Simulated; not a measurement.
# ZrS2: the cost of one run

Computed with an electronic-structure code (DFT PBE+D3(BJ), scalar-relativistic, plane waves, PAW, unless a step's input says otherwise).

3 further runs of the same task are left out: 3 set aside as unsound or not needed.

## (1) The structure to begin with

Symmetry: P-3m1, No. 164, trigonal system. The conventional cell has a = 3.636 Å, b = 3.636 Å, c = 5.722 Å, α = 90.00°, β = 90.00°, γ = 120.00°. Zr (site symmetry -3m) has 6 S at 2.56 Å as nearest neighbours. S (site symmetry 3m) is surrounded by 3 Zr at 2.56 Å.

Structure file:

```cif
data_structure
_symmetry_space_group_name_H-M 'P 1'
_symmetry_Int_Tables_number 1
_cell_length_a 3.6358
_cell_length_b 3.6358
_cell_length_c 5.7219
_cell_angle_alpha 90.000
_cell_angle_beta 90.000
_cell_angle_gamma 120.000
_cell_volume 65.50
loop_
_atom_site_label
_atom_site_type_symbol
_atom_site_fract_x
_atom_site_fract_y
_atom_site_fract_z
_atom_site_occupancy
Zr1 Zr 0.00000 0.00000 0.00000 1
S1 S 0.33333 0.66667 0.25523 1
S2 S 0.66667 0.33333 0.74477 1
```

It is the result of an earlier relaxation at this level (volume 21.83 Å³/atom; gap on the mesh: 0.70 eV).

## (2) Plan of the line

The energy is mapped over two normal modes frozen in (zone-centre modes of the cell shown, which folds in the wave vector (0, 1/2, 1/2) of the primitive cell).

First coordinate, amplitude of mode 4 (66 cm⁻¹), largest displacement: 7 values from −0.226 Å. Second coordinate, amplitude of mode 15 (319 cm⁻¹), largest displacement: 7 values from −0.073 Å.

Nothing else is relaxed (the cell and all other modes fixed). Energies count from the relaxed high-symmetry cell. Points are written as (first, second).

The modes come from a phonon run on the reference cell, made beforehand.

Displacement patterns for an amplitude of 1 (Å):

```csv
atom,x1,y1,z1,x2,y2,z2
Zr1,0.000,0.097,0.995,0.000,0.700,-0.182
Zr2,0.000,-0.097,-0.995,0.000,-0.700,0.182
S3,0.000,-0.488,0.249,0.000,0.173,0.985
S4,0.000,0.488,-0.249,0.000,-0.173,-0.985
S5,0.000,-0.488,0.249,0.000,0.173,0.985
S6,0.000,0.488,-0.249,0.000,-0.173,-0.985
```

## (3) The run at (−0.226 Å, −0.073 Å)

input.yaml reads:

```yaml
crystal:
  lattice:
    - [-3.6357706482, 0.0, 0.0]
    - [0.0, 6.2973394873, 0.0]
    - [1.8178853241, -3.1486697437, -5.7218809119]
  atoms:
    - { symbol: Zr, position: [0.5184942947, 0.5068873583, 0.0369885895] }
    - { symbol: Zr, position: [-0.0184942947, -0.0068873583, -0.0369885895] }
    - { symbol: S, position: [0.8835784233, 0.2324201768, 0.7671568466] }
    - { symbol: S, position: [0.3611894952, 0.6790144084, 0.7223789904] }
    - { symbol: S, position: [0.1388105048, 0.8209855916, 0.2776210096] }
    - { symbol: S, position: [0.6164215767, 0.2675798232, 0.2328431534] }
basis:
  ecutwfc: 420
kpoints:
  mp_grid: { grid: [8, 8, 8] }
hamiltonian:
  xc: pbe
  pseudopotentials: { kind: paw, paw: { folder: soft_1 } }
  dispersion: d3bj
scf:
  occupations: { method: gaussian, width: 0.05 }
output:
  forces: true
  stress: true
  eigenvalues: true
```

Started as:

```bash
> dft run input.yaml --threads 2 --pin off --max-ram 4096MiB --backend cpu --events-out ev --progress --plain --runs-dir out
```

What time and memory should one allow on 2 threads of Arm Neoverse N1, shared host?

About 33 s, with a peak of 0.67 GiB.
